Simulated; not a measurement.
# Li2GeN: one candidate of a structure search

The task: take a trial cell of Li2GeN to zero force and stress.

Method: DFT PBE, scalar-relativistic, plane waves, PAW.

## Step 1: The system as given

It takes space group Pmm2 (No. 25, orthorhombic). Conventional cell: a = 2.887 Å, b = 4.271 Å, c = 4.543 Å, α = 90.00°, β = 90.00°, γ = 90.00°. Li (site symmetry mm2) is surrounded by 4 Ge at 2.57 to 2.81 Å and 4 N at 2.61 Å and 4 Li at 2.89 to 2.93 Å. Li (site symmetry mm2) is surrounded by 4 N at 2.57 to 2.81 Å and 4 Ge at 2.61 Å and 4 Li at 2.89 to 2.93 Å. Around Ge (site symmetry mm2) lie 8 Li at 2.57 to 2.81 Å and 2 N at 2.74 Å and 2 Ge at 2.89 Å. N (site symmetry mm2) is surrounded by 8 Li at 2.57 to 2.81 Å and 2 Ge at 2.74 Å.

Coordinates:

```
CELL_PARAMETERS angstrom
2.88686 0.00000 0.00000
0.00000 4.27054 0.00000
0.00000 0.00000 4.54330
ATOMIC_POSITIONS crystal
Li 0.50000 0.00000 0.22105
Li 0.50000 0.50000 0.77934
Ge 0.00000 0.00000 0.68951
N 0.00000 0.50000 0.31010
```

The cell is invented: species swapped into a database cell of Ti2CuNi (Pmm2, No. 25), with Li on the Ti sites, N on the Cu sites and Ge on the Ni sites. Its size is a rough estimate.

## Step 2: A first look at the guess

The input, input.yaml:

```yaml
crystal:
  lattice:
    - [2.88685524, 0.0, 0.0]
    - [0.0, 4.2705354, 0.0]
    - [0.0, 0.0, 4.54329545]
  atoms:
    - { symbol: Li, position: [0.5, 0.0, 0.221053] }
    - { symbol: Li, position: [0.5, 0.5, 0.779342] }
    - { symbol: Ge, position: [0.0, 0.0, 0.68950701] }
    - { symbol: "N", position: [0.0, 0.5, 0.31009799] }
basis:
  ecutwfc: 420
kpoints:
  mp_grid: { grid: [6, 4, 4] }
hamiltonian:
  xc: pbe
scf:
  occupations: { method: gaussian, width: 0.1 }
  lower_state_search: "off"
output:
  forces: true
  stress: true
  eigenvalues: true
```

Started as:

```bash
dft run input.yaml --threads 1 --pin off --max-ram 2560MiB --backend cpu --events-out ev --progress --plain --runs-dir out
```

Log (excerpt; [...] marks lines left out):

```text
Warning: RAYON_NUM_THREADS=1 ignored (pool sized by the plan → 1); use --threads N
[...]
Pseudopotentials: kind: paw
Pseudopotential: Li, paw, valence charge 3, recommended cutoff 420 eV (normal), Li.paw
Pseudopotential: Ge, paw, valence charge 14, recommended cutoff 420 eV (normal), Ge.paw
Pseudopotential: N, paw, valence charge 5, recommended cutoff 420 eV (normal), N.paw
Functional definition: PBE
[...]
Crystal: 4 atoms, lattice volume = 56.012 Å³
Basis set: ecut = 420 eV, 1093 PW (Γ), exchange–correlation on 40×60×64 points (8 copies of the dense FFT grid, shifted against one another)
Bands: 17, of which v1, the nominal top of the filled ones, is band 13 counted from 1 (12 counted from 0)
Symmetry: 4 space group operations
[...]
E sigma→0 (E₀):  -5086.293912 eV
Entropy (-TS):   -0.010238 eV (-2.559 meV/atom)
Fermi energy:    5.206097 eV
[...]
--- Forces (eV/Å), atoms counted from 1 ---
  atom   1  Li     0.00000000     0.00000000    -0.27385741
  atom   2  Li     0.00000000     0.00000000    -0.10260575
  atom   3  Ge     0.00000000     0.00000000    -0.46480694
  atom   4  N      0.00000000     0.00000000     0.84120347
[...]
--- Stress (GPa, compression-positive) ---
        4.420004       0.000000       0.000000
        0.000000     -11.161963       0.000000
        0.000000       0.000000     -10.644180
  P = ⅓ Tr σ = -5.7954 GPa (-57.954 kbar)
--- Band table (eV; the first three rows and the last of 36) ---
  k-point 0: bands = ["-40.6975", "-40.5358", "-19.1946", "-19.1733", "-19.1708", "-19.1233", "-19.1060", "-7.7593", "-3.6019", "2.1205", "2.1849", "5.5421", "5.9711", "6.2354", "10.2174", "10.9022", "11.7396"]
[...]
```

It took 7 s on 1 thread of Intel Xeon at 2.50GHz (Skylake/Cascade Lake), shared host; peak memory 0.36 GiB.

From the probe: pressure -5.8 GPa, largest force 0.84 eV/Å, gap on this mesh none (metal). A cheap, loose relaxation comes first.

## Step 3: Coarse relaxation

Changes to input.yaml since step 2:

```diff
@@ -23 +23,6 @@
   eigenvalues: true
+relax:
+  adjacent_minimum: "off"
+  f_tol: 0.04
+  max_steps: 70
+  cell: { stress_tol: 0.4 }
```

Started as:

```bash
dft run input.yaml --threads 1 --pin off --max-ram 2560MiB --backend cpu --events-out ev --progress --plain --runs-dir out
```

Log:

```text
Warning: RAYON_NUM_THREADS=1 ignored (pool sized by the plan → 1); use --threads N
Engine: dft, x86_64-unknown-linux-gnu
[... 5 set-up lines as earlier in the session ...]
  parameter kappa = 0.804
  parameter beta = 0.06672455060314922
  exchange = pbe_x(kappa = kappa, mu = beta*pi^2/3)
  correlation = pbe_c(beta = beta)
Crystal: 4 atoms, lattice volume = 56.012 Å³
Basis set: ecut = 420 eV, 1093 PW (Γ), exchange–correlation on 40×60×64 points (8 copies of the dense FFT grid, shifted against one another)
Bands: 17, of which v1, the nominal top of the filled ones, is band 13 counted from 1 (12 counted from 0)
[... 1 set-up line as earlier in the session ...]
Space group: Pmm2 (ITA 25), of the structure as read, at distance tolerance 3.8e-5 Å
k-points: 36 of 96 (time reversal used)
Non-local potential: Li, projectors of the file, l = 0: 3, l = 1: 2, l = 2: 1
Non-local potential: Ge, projectors of the file, l = 0: 2, l = 1: 2, l = 2: 3, l = 3: 1
Non-local potential: N, projectors of the file, l = 0: 2, l = 1: 2, l = 2: 1
PAW form: soft (Blöchl's): semilocal exchange-correlation on the pseudo side does not see the compensation charge
PAW one-centre angular grid: Li, 110 points (default); XC on 64 Gauss nodes
PAW one-centre angular grid: Ge, 590 points (default); XC on 64 Gauss nodes
PAW one-centre angular grid: N, 110 points (default); XC on 64 Gauss nodes
Initial density: superposition of atomic densities (neutral atoms: chi_scale 0, normalization atom), corrected by the library's trained network
Initial wavefunctions: pseudopotential atomic-orbital guess
Functional: x = pbe(κ = 0.804, μ = 0.2195149727645171), c = pbe(β = 0.06672455060314922)
SCF iter   1: F=—  HF=-5086.306364 eV  |F-HF|=—  |Δ(HF+E_count)|=         —  Δρ=5.91e-3  dr2=4.27e-2  ethr=1.77e-3  ⟨swp⟩=5.4  Hψ=2706  notcnv=0
preconditioner: auto → Kerker (q_TF=auto, 2.385 Å⁻¹)  [metal: Δε(μ)=0.012 eV  Ē_g=8.691 eV  σ=0.100 eV  W_gap=0.06  n_scr=10 (ndim 8)  ℏωp=16.5 eV  f_vac=0.000  D(μ)=1.78/eV (n_scr^D=10)]
SCF iter   2: F=—  HF=-5086.301780 eV  |F-HF|=—  |Δ(HF+E_count)|=   4.58e-3  Δρ=3.66e-3  dr2=1.61e-2  ethr=1.71e-4  ⟨swp⟩=1.0  Hψ=900  notcnv=0
SCF iter   3: F=—  HF=-5086.299567 eV  |F-HF|=—  |Δ(HF+E_count)|=   2.21e-3  Δρ=1.10e-3  dr2=5.88e-4  ethr=6.46e-5  ⟨swp⟩=2.5  Hψ=968  notcnv=0
SCF iter   4: F=—  HF=-5086.298994 eV  |F-HF|=—  |Δ(HF+E_count)|=   5.73e-4  Δρ=4.59e-4  dr2=1.48e-4  ethr=2.35e-6  ⟨swp⟩=2.0  Hψ=911  notcnv=0
SCF iter   5: F=—  HF=-5086.298982 eV  |F-HF|=—  |Δ(HF+E_count)|=   1.16e-5  Δρ=1.63e-4  dr2=1.20e-5  ethr=5.91e-7  ⟨swp⟩=2.0  Hψ=980  notcnv=0
SCF iter   6: F=—  HF=-5086.299031 eV  |F-HF|=—  |Δ(HF+E_count)|=   4.91e-5  Δρ=3.65e-5  dr2=1.09e-6  ethr=4.78e-8  ⟨swp⟩=2.0  Hψ=967  notcnv=0
SCF iter   7: F=-5086.299031 eV  HF=-5086.299031 eV  |F-HF|=1.29e-8  |Δ(HF+E_count)|=   3.00e-8  Δρ=9.93e-6  dr2=7.28e-8  ethr=4.00e-10  ⟨swp⟩=4.0  Hψ=2478  notcnv=0
SCF 1 converged in 7 iterations: F = -5086.299031 eV  dr2 = 7.28e-8
relax step   1: F+E_penalty+E_count = -5086.29903119 eV  Δ(F+E_penalty+E_count) = +0.000e0 eV  max|allowed force component| = 8.412e-1 eV/Å  Δτ_max = 0.0000 Å  P = -5.795 GPa  Ω = 56.012 Å³  (7 SCF iters, dr2 threshold 1.00e-7 eV, accepted)
Crystal: 4 atoms, lattice volume = 52.262 Å³
Basis set: ecut = 420 eV, 1011 PW (Γ), exchange–correlation on 40×60×64 points (8 copies of the dense FFT grid, shifted against one another)
Initial density: handed on by an earlier stage of this run
Initial wavefunctions: those handed on with the density
iter 1 solved again at ethr=5.70e-4 eV; its pass at ethr=3.10e-3 eV (dr2=1.42e-1 eV) is discarded
SCF iter   1: F=—  HF=-5086.956318 eV  |F-HF|=—  |Δ(HF+E_count)|=         —  Δρ=1.97e-2  dr2=1.43e-1  ethr=5.70e-4  ⟨swp⟩=1.0  Hψ=3595  notcnv=0
preconditioner: auto → Kerker (q_TF=auto, 2.413 Å⁻¹)  [metal: Δε(μ)=0.049 eV  Ē_g=9.186 eV  σ=0.100 eV  W_gap=0.27  n_scr=10 (ndim 8)  ℏωp=17.0 eV  f_vac=0.000  D(μ)=1.62/eV (n_scr^D=10)]
SCF iter   2: F=—  HF=-5086.934175 eV  |F-HF|=—  |Δ(HF+E_count)|=   2.21e-2  Δρ=9.75e-3  dr2=4.19e-2  ethr=5.70e-4  ⟨swp⟩=1.1  Hψ=617  notcnv=0
SCF iter   3: F=—  HF=-5086.926316 eV  |F-HF|=—  |Δ(HF+E_count)|=   7.86e-3  Δρ=1.22e-3  dr2=8.86e-4  ethr=1.68e-4  ⟨swp⟩=2.0  Hψ=712  notcnv=0
SCF iter   4: F=—  HF=-5086.926387 eV  |F-HF|=—  |Δ(HF+E_count)|=   7.12e-5  Δρ=4.80e-4  dr2=1.02e-4  ethr=3.54e-6  ⟨swp⟩=2.1  Hψ=933  notcnv=0
SCF iter   5: F=—  HF=-5086.926297 eV  |F-HF|=—  |Δ(HF+E_count)|=   8.96e-5  Δρ=1.93e-4  dr2=2.12e-5  ethr=4.09e-7  ⟨swp⟩=2.0  Hψ=948  notcnv=0
SCF iter   6: F=—  HF=-5086.926301 eV  |F-HF|=—  |Δ(HF+E_count)|=   4.11e-6  Δρ=5.37e-5  dr2=2.82e-6  ethr=8.47e-8  ⟨swp⟩=2.2  Hψ=991  notcnv=0
SCF iter   7: F=-5086.926301 eV  HF=-5086.926301 eV  |F-HF|=1.31e-7  |Δ(HF+E_count)|=   8.39e-8  Δρ=1.53e-5  dr2=2.86e-7  ethr=1.60e-9  ⟨swp⟩=5.0  Hψ=2790  notcnv=0
SCF 2 converged in 7 iterations: F = -5086.926301 eV  dr2 = 2.86e-7
relax step   2: F+E_penalty+E_count = -5086.92630128 eV  Δ(F+E_penalty+E_count) = -6.273e-1 eV  max|allowed force component| = 1.126e0 eV/Å  Δτ_max = 0.1475 Å  P = -4.543 GPa  Ω = 52.262 Å³  energy of the carried Pulay correction = +4.066e-3 eV  (7 SCF iters, dr2 threshold 4.00e-7 eV, accepted)
Crystal: 4 atoms, lattice volume = 48.809 Å³
Basis set: ecut = 420 eV, 947 PW (Γ), exchange–correlation on 40×60×64 points (8 copies of the dense FFT grid, shifted against one another)
iter 1 solved again at ethr=1.98e-3 eV; its pass at ethr=3.10e-3 eV (dr2=4.95e-1 eV) is discarded
SCF iter   1: F=—  HF=-5087.581493 eV  |F-HF|=—  |Δ(HF+E_count)|=         —  Δρ=3.23e-2  dr2=4.95e-1  ethr=1.98e-3  ⟨swp⟩=1.0  Hψ=3593  notcnv=0
preconditioner: auto → Kerker (q_TF=auto, 2.440 Å⁻¹)  [metal: Δε(μ)=0.070 eV  Ē_g=18.827 eV  σ=0.100 eV  W_gap=0.38  n_scr=10 (ndim 8)  ℏωp=24.4 eV  f_vac=0.000  D(μ)=0.98/eV (n_scr^D=4)]
SCF iter   2: F=—  HF=-5087.517373 eV  |F-HF|=—  |Δ(HF+E_count)|=   6.41e-2  Δρ=1.48e-2  dr2=1.20e-1  ethr=1.98e-3  ⟨swp⟩=1.9  Hψ=681  notcnv=0
SCF iter   3: F=—  HF=-5087.498274 eV  |F-HF|=—  |Δ(HF+E_count)|=   1.91e-2  Δρ=2.03e-3  dr2=2.20e-3  ethr=4.81e-4  ⟨swp⟩=2.0  Hψ=819  notcnv=0
SCF iter   4: F=—  HF=-5087.498350 eV  |F-HF|=—  |Δ(HF+E_count)|=   7.52e-5  Δρ=5.07e-4  dr2=1.03e-4  ethr=8.79e-6  ⟨swp⟩=2.4  Hψ=1209  notcnv=0
SCF iter   5: F=—  HF=-5087.498232 eV  |F-HF|=—  |Δ(HF+E_count)|=   1.18e-4  Δρ=2.37e-4  dr2=3.53e-5  ethr=4.13e-7  ⟨swp⟩=2.1  Hψ=972  notcnv=0
SCF iter   6: F=—  HF=-5087.498234 eV  |F-HF|=—  |Δ(HF+E_count)|=   1.94e-6  Δρ=9.26e-5  dr2=7.70e-6  ethr=1.41e-7  ⟨swp⟩=2.5  Hψ=1047  notcnv=0
SCF iter   7: F=—  HF=-5087.498235 eV  |F-HF|=—  |Δ(HF+E_count)|=   7.09e-7  Δρ=2.81e-5  dr2=1.01e-6  ethr=3.08e-8  ⟨swp⟩=2.7  Hψ=965  notcnv=0
SCF iter   8: F=-5087.498234 eV  HF=-5087.498234 eV  |F-HF|=2.65e-8  |Δ(HF+E_count)|=   1.45e-7  Δρ=7.77e-6  dr2=6.86e-8  ethr=1.60e-9  ⟨swp⟩=5.6  Hψ=2829  notcnv=0
SCF 3 converged in 8 iterations: F = -5087.498234 eV  dr2 = 6.86e-8
relax step   3: F+E_penalty+E_count = -5087.49823438 eV  Δ(F+E_penalty+E_count) = -5.719e-1 eV  max|allowed force component| = 6.958e-1 eV/Å  Δτ_max = 0.1608 Å  P = -1.921 GPa  Ω = 48.809 Å³  energy of the carried Pulay correction = +8.068e-3 eV  (8 SCF iters, dr2 threshold 4.00e-7 eV, accepted)
[... from here on, the SCF cycles and remarks between the steps are left out ...]
relax step   4: F+E_penalty+E_count = -5087.88384621 eV  Δ(F+E_penalty+E_count) = -3.856e-1 eV  max|allowed force component| = 4.961e-1 eV/Å  Δτ_max = 0.1204 Å  P = +2.847 GPa  Ω = 46.405 Å³  energy of the carried Pulay correction = +1.101e-2 eV  (6 SCF iters, dr2 threshold 4.00e-7 eV, accepted)
relax step   5: F+E_penalty+E_count = -5088.03176784 eV  Δ(F+E_penalty+E_count) = -1.479e-1 eV  max|allowed force component| = 1.480e0 eV/Å  Δτ_max = 0.0960 Å  P = +7.177 GPa  Ω = 46.186 Å³  energy of the carried Pulay correction = +1.129e-2 eV  (6 SCF iters, dr2 threshold 4.00e-7 eV, accepted)
relax step   6: F+E_penalty+E_count = -5088.36566735 eV  Δ(F+E_penalty+E_count) = -3.339e-1 eV  max|allowed force component| = 4.768e-1 eV/Å  Δτ_max = 0.1477 Å  P = +2.550 GPa  Ω = 48.682 Å³  energy of the carried Pulay correction = +8.221e-3 eV  (6 SCF iters, dr2 threshold 4.00e-7 eV, accepted)
relax step   7: F+E_penalty+E_count = -5088.49270393 eV  Δ(F+E_penalty+E_count) = -1.270e-1 eV  max|allowed force component| = 5.469e-1 eV/Å  Δτ_max = 0.1776 Å  P = -0.462 GPa  Ω = 50.651 Å³  energy of the carried Pulay correction = +5.901e-3 eV  (8 SCF iters, dr2 threshold 4.00e-7 eV, accepted)
relax step   8: F+E_penalty+E_count = -5088.58298045 eV  Δ(F+E_penalty+E_count) = -9.028e-2 eV  max|allowed force component| = 2.529e-1 eV/Å  Δτ_max = 0.1429 Å  P = -1.021 GPa  Ω = 52.716 Å³  energy of the carried Pulay correction = +3.559e-3 eV  (7 SCF iters, dr2 threshold 4.00e-7 eV, accepted)
relax step   9: F+E_penalty+E_count = -5088.66306883 eV  Δ(F+E_penalty+E_count) = -8.009e-2 eV  max|allowed force component| = 1.450e-1 eV/Å  Δτ_max = 0.1947 Å  P = +0.292 GPa  Ω = 53.002 Å³  energy of the carried Pulay correction = +3.241e-3 eV  (6 SCF iters, dr2 threshold 4.00e-7 eV, accepted)
relax step  10: F+E_penalty+E_count = -5088.66606178 eV  Δ(F+E_penalty+E_count) = -2.993e-3 eV  max|allowed force component| = 1.411e-1 eV/Å  Δτ_max = 0.0367 Å  P = +0.083 GPa  Ω = 52.957 Å³  energy of the carried Pulay correction = +3.292e-3 eV  (6 SCF iters, dr2 threshold 4.00e-7 eV, accepted)
relax step  11: F+E_penalty+E_count = -5088.66774347 eV  Δ(F+E_penalty+E_count) = -1.682e-3 eV  max|allowed force component| = 9.009e-2 eV/Å  Δτ_max = 0.0215 Å  P = -0.056 GPa  Ω = 52.612 Å³  energy of the carried Pulay correction = +3.675e-3 eV  (6 SCF iters, dr2 threshold 4.00e-7 eV, accepted)
relax step  12: F+E_penalty+E_count = -5088.66826692 eV  Δ(F+E_penalty+E_count) = -5.235e-4 eV  max|allowed force component| = 3.457e-2 eV/Å  Δτ_max = 0.0192 Å  P = +0.061 GPa  Ω = 52.667 Å³  energy of the carried Pulay correction = +3.613e-3 eV  (6 SCF iters, dr2 threshold 4.00e-7 eV, accepted)
relax step  13: F+E_penalty+E_count = -5088.75261224 eV  Δ(F+E_penalty+E_count) = -8.435e-2 eV  max|allowed force component| = 3.572e-2 eV/Å  Δτ_max = 0.0000 Å  P = +1.738 GPa  Ω = 52.667 Å³  stress off target by 4.04e0 GPa  SCF on the basis re-selected at this cell (its energy is not comparable with the rows above)  (6 SCF iters)
relax step  14: F+E_penalty+E_count = -5088.77025937 eV  Δ(F+E_penalty+E_count) = -1.765e-2 eV  max|allowed force component| = 6.614e-2 eV/Å  Δτ_max = 0.0155 Å  P = +0.499 GPa  Ω = 54.080 Å³  energy of the carried Pulay correction = -1.714e-3 eV  (6 SCF iters, dr2 threshold 4.00e-7 eV, accepted)
relax step  15: F+E_penalty+E_count = -5088.77240607 eV  Δ(F+E_penalty+E_count) = -2.147e-3 eV  max|allowed force component| = 2.699e-2 eV/Å  Δτ_max = 0.0310 Å  P = -0.044 GPa  Ω = 54.970 Å³  energy of the carried Pulay correction = -2.757e-3 eV  (6 SCF iters, dr2 threshold 4.00e-7 eV, accepted)
Basis set: ecut = 420 eV, 1059 PW (Γ), exchange–correlation on 50×48×72 points (8 copies of the dense FFT grid, shifted against one another)
iter 1 solved again at ethr=3.01e-7 eV; its pass at ethr=3.10e-3 eV (dr2=7.52e-5 eV) is discarded
SCF iter   1: F=—  HF=-5088.769743 eV  |F-HF|=—  |Δ(HF+E_count)|=         —  Δρ=8.76e-4  dr2=2.45e-5  ethr=3.01e-7  ⟨swp⟩=2.9  Hψ=4214  notcnv=0
preconditioner: auto → none  [insulator: Δε(μ)=0.377 eV  Ē_g=10.078 eV  σ=0.100 eV  W_gap=0.99  n_scr=14 (ndim 8)  ℏωp=16.6 eV  f_vac=0.000  D(μ)=0.01/eV (n_scr^D=0)  ε∞_Penn≈3.7]
SCF iter   2: F=—  HF=-5088.774596 eV  |F-HF|=—  |Δ(HF+E_count)|=   4.85e-3  Δρ=4.34e-4  dr2=4.36e-6  ethr=9.79e-8  ⟨swp⟩=2.0  Hψ=772  notcnv=0
SCF iter   3: F=—  HF=-5088.775792 eV  |F-HF|=—  |Δ(HF+E_count)|=   1.20e-3  Δρ=1.98e-4  dr2=1.14e-6  ethr=1.74e-8  ⟨swp⟩=2.0  Hψ=754  notcnv=0
SCF iter   4: F=—  HF=-5088.776090 eV  |F-HF|=—  |Δ(HF+E_count)|=   2.98e-4  Δρ=1.64e-5  dr2=5.29e-8  ethr=4.55e-9  ⟨swp⟩=2.6  Hψ=967  notcnv=0
SCF iter   5: F=—  HF=-5088.776091 eV  |F-HF|=—  |Δ(HF+E_count)|=   1.30e-6  Δρ=2.71e-6  dr2=5.93e-9  ethr=2.12e-10  ⟨swp⟩=2.0  Hψ=990  notcnv=0
SCF iter   6: F=-5088.776091 eV  HF=-5088.776091 eV  |F-HF|=1.77e-10  |Δ(HF+E_count)|=   1.01e-9  Δρ=7.33e-7  dr2=3.85e-10  ethr=1.02e-11  ⟨swp⟩=4.0  Hψ=1801  notcnv=0
SCF 16 converged in 6 iterations: F = -5088.776091 eV  dr2 = 3.85e-10
relax step  16: F+E_penalty+E_count = -5088.77609134 eV  Δ(F+E_penalty+E_count) = -3.685e-3 eV  max|allowed force component| = 2.650e-2 eV/Å  Δτ_max = 0.0000 Å  P = +0.049 GPa  Ω = 54.970 Å³  stress off target by 2.97e-1 GPa  SCF on the basis re-selected at this cell (its energy is not comparable with the rows above)  (6 SCF iters)
basis re-selected at this cell: Δ(F+E_penalty+E_count) = -3.685e-3 eV, ΔP = +0.093 GPa vs the last step (what re-selecting the basis moved, of the pressure what is left beyond the Pulay correction that the steps carried, after the strain that the cell walked since its last selection, with what the two solves' SCF thresholds leave and, on support functions, any second-order correction that the steps lacked; it is no measure of the basis error at this ecutwfc). The dense FFT grid was sized anew with the basis: this SCF ran on 25×24×36 points, the steps before it on 24×24×32, so part of this shift can come from that change (see relax.cell in the input reference). This SCF's stress stands 2.97e-1 GPa from its target on what of the cell is left free (relax.cell.stress_tol is 4.00e-1 GPa) and its largest allowed force component is 2.65e-2 eV/Å (relax.f_tol is 4.00e-2 eV/Å): within both
SCF converged after 6 iterations
Free energy (F): -5088.776091 eV
Harris-Foulkes:  -5088.776091 eV  (|F-HF|=1.77e-10)
Internal energy: -5088.776038 eV  (E = F + TS)
E sigma→0 (E₀):  -5088.776065 eV
Entropy (-TS):   -0.000053 eV (-0.013 meV/atom)
Fermi energy:    5.866109 eV
--- Per-component energies (eV) ---
  E_band       = -346.824519
  E_kinetic    = 284.171284
  E_local      = -3285.090518  (includes V_loc(G=0)·N_el)
  E_nonlocal   = 397.422656
  E_hartree    = 1390.240595
  E_xc         = -157.372437
  E_vxc        = -168.926377  (∫ρ·V_xc dr)
  E_paw        = -2187.659451  (= ΣΔE_a)
  E_vpaw       = -354.882698  (= ΣTr[D̂ρ^β])
  E_aug_tail   = 0.000394  (compensation charges beyond the density's cutoff)
  E_ewald      = -1530.488561
  E_smearing   = -0.000053  (= −TS)
  E_closure    = 0.000000  (closes the sum)
  Σ components = -5088.776091   (vs F -5088.776091, Δ=0.00e0)
--- Forces (eV/Å), atoms counted from 1 ---
  atom   1  Li     0.00000000    -0.00000000    -0.00387906
  atom   2  Li     0.00000000     0.00000000     0.01735726
  atom   3  Ge     0.00000000     0.00000000     0.01302318
  atom   4  N      0.00000000    -0.00000000    -0.02650185
  max |Σ_I F_I| component: 4.79e-7 eV/Å
--- Stress (GPa, compression-positive) ---
        0.033997       0.000000      -0.000000
        0.000000      -0.182791      -0.000000
       -0.000000      -0.000000       0.296519
  P = ⅓ Tr σ = 0.0492 GPa (0.492 kbar)
--- Band table (eV; the first three rows and the last of 36) ---
  k-point 0: bands = ["-41.0938", "-39.6266", "-18.6549", "-18.5875", "-18.5631", "-18.5497", "-18.5415", "-9.3332", "-1.4406", "2.2757", "2.9413", "3.1681", "7.0555", "9.1177", "10.6462", "11.8115", "12.3082"]
  k-point 1: bands = ["-41.0937", "-39.6266", "-18.6549", "-18.5875", "-18.5632", "-18.5498", "-18.5411", "-9.3063", "-1.7973", "2.3257", "3.1922", "3.7177", "6.7747", "8.8100", "10.7703", "12.0795", "12.1371"]
  k-point 2: bands = ["-41.0937", "-39.6267", "-18.6549", "-18.5875", "-18.5633", "-18.5499", "-18.5408", "-9.2787", "-2.0943", "2.3780", "3.2171", "4.6425", "6.3018", "8.5310", "11.1450", "11.8683", "11.9830"]
  k-point 35: bands = ["-41.0886", "-39.6181", "-18.6229", "-18.6135", "-18.5745", "-18.5510", "-18.5112", "-7.9267", "-2.3839", "2.1036", "3.0826", "3.1738", "3.3451", "8.1055", "9.9765", "10.1850", "12.6310"]
--- Relaxed structure (14 steps of the walk, 14 accepted, 2 SCFs on fresh bases) ---
  F+E_penalty+E_count = -5088.77609134 eV   max|allowed force component| = 2.650e-2 eV/Å   (the final SCF, on the basis selected at the relaxed cell)
  cell:  # Å, volume = 54.9697 Å³
    - [3.627671062146739, 0.0, 0.0]
    - [0.0, 3.1338541171882115, 0.0]
    - [0.0, 0.0, 4.835225511132702]
  atoms:
    - { symbol: Li, position: [0.5, 0.0, 0.18613418231114237] }
    - { symbol: Li, position: [0.5, 0.49999999999999994, 0.6138880283539049] }
    - { symbol: Ge, position: [0.0, 0.0, 0.7297289135131674] }
    - { symbol: N, position: [0.0, 0.49999999999999994, 0.4702488758217853] }
```

It took 2.1 min on 1 thread of Intel Xeon at 2.50GHz (Skylake/Cascade Lake), shared host; peak memory 0.38 GiB.

The steps of the relaxation:

```csv
step,E - E(step 1) (eV/cell),largest force component (eV/Å),pressure (GPa),volume (Å³)
1,0.0000,0.8412,-5.80,56.01
2,-0.6273,1.1256,-4.54,52.26
3,-1.1992,0.6958,-1.92,48.81
4,-1.5848,0.4961,2.85,46.41
5,-1.7327,1.4799,7.18,46.19
6,-2.0666,0.4768,2.55,48.68
7,-2.1937,0.5469,-0.46,50.65
8,-2.2839,0.2529,-1.02,52.72
9,-2.3640,0.1450,0.29,53.00
10,-2.3670,0.1411,0.08,52.96
11,-2.3687,0.0901,-0.06,52.61
12,-2.3692,0.0346,0.06,52.67
13,-2.4536,0.0357,1.74,52.67
14,-2.4712,0.0661,0.50,54.08
15,-2.4734,0.0270,-0.04,54.97
16,-2.4771,0.0265,0.05,54.97
```

Step 1 is the start. Steps 13, 16 each repeat the geometry before them on a plane-wave basis chosen anew, so the energy can jump there without any move.

|  | before | after | change |
| --- | --- | --- | --- |
| a (Å) | 2.887 | 3.628 | +25.7 % |
| b (Å) | 4.271 | 3.134 | -26.6 % |
| c (Å) | 4.543 | 4.835 | +6.4 % |
| volume (Å³/atom) | 14.00 | 13.74 | -1.9 % |
| shortest distance (Å) | 2.572 | 1.942 | -24.5 % |
| space group (0.01 Å) | Pmm2 | Pmm2 | same |

The run keeps the 4 symmetry operations of the start, so it could not have lowered the symmetry.

(Continued in part 2 of 2.)
